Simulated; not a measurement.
# The series with 80 electrons, Hg to Fm²⁰⁺

The task here is to estimate one member of a computed series from the others.

Program: a radial shooting solver on a logarithmic mesh, Libxc functionals. Level of theory: scalar-relativistic Kohn-Sham, LDA (Slater exchange, Perdew-Wang correlation), spin-polarised, spherical densities, finite nucleus. These are calculated values, not measurements, unless marked.

## What is computed

| Item | Value |
| --- | --- |
| electrons | 80 |
| ions | Hg, At⁵⁺, Th¹⁰⁺, Am¹⁵⁺, Fm²⁰⁺ |
| configuration | NIST ground configuration of each |

Set-up of the first run:

The run's settings:

```text
Z 80
configuration [Hg]
relativity scalar-relativistic
functional lda,pw
spin polarised
nucleus finite rms 5.4648 fm
c 137.035999084
```

Steps of the session up to this table: Hg, [Hg]; At⁵⁺, [Hg]; Th¹⁰⁺, [Hg]; Am¹⁵⁺, [Hg]; Fm²⁰⁺, [Hg].

One table of the session follows, with a row left open; its other results are not shown here.

```
  ion  E (hartree)  ε(5s) (eV)  ε(4f) (eV)  ε(5p) (eV)  ε(5d) (eV)
   Hg  -19607.2572     -118.47     -96.340     -66.769     -10.074
 At⁵⁺  -22842.7572     -241.53     -250.29     -171.73     -93.932
Th¹⁰⁺  -26397.1789     -410.67     -459.62     -317.51     -216.37
Am¹⁵⁺  -30290.4061     -620.86     -716.91     -498.04     -371.38
Fm²⁰⁺            ?           ?           ?           ?           ?
```

**Question.** Estimate the row for Fm²⁰⁺.

As computed: E (hartree): -34547.8863; ε(5s) (eV): -872.30; ε(4f) (eV): -1019.6; ε(5p) (eV): -711.84; ε(5d) (eV): -557.07. In the column «E (hartree)» it is the lowest.

Time and hardware: 5 timed runs behind this took 0.35 to 0.38 s of wall time each (median 0.37 s), on one thread (processor not recorded).
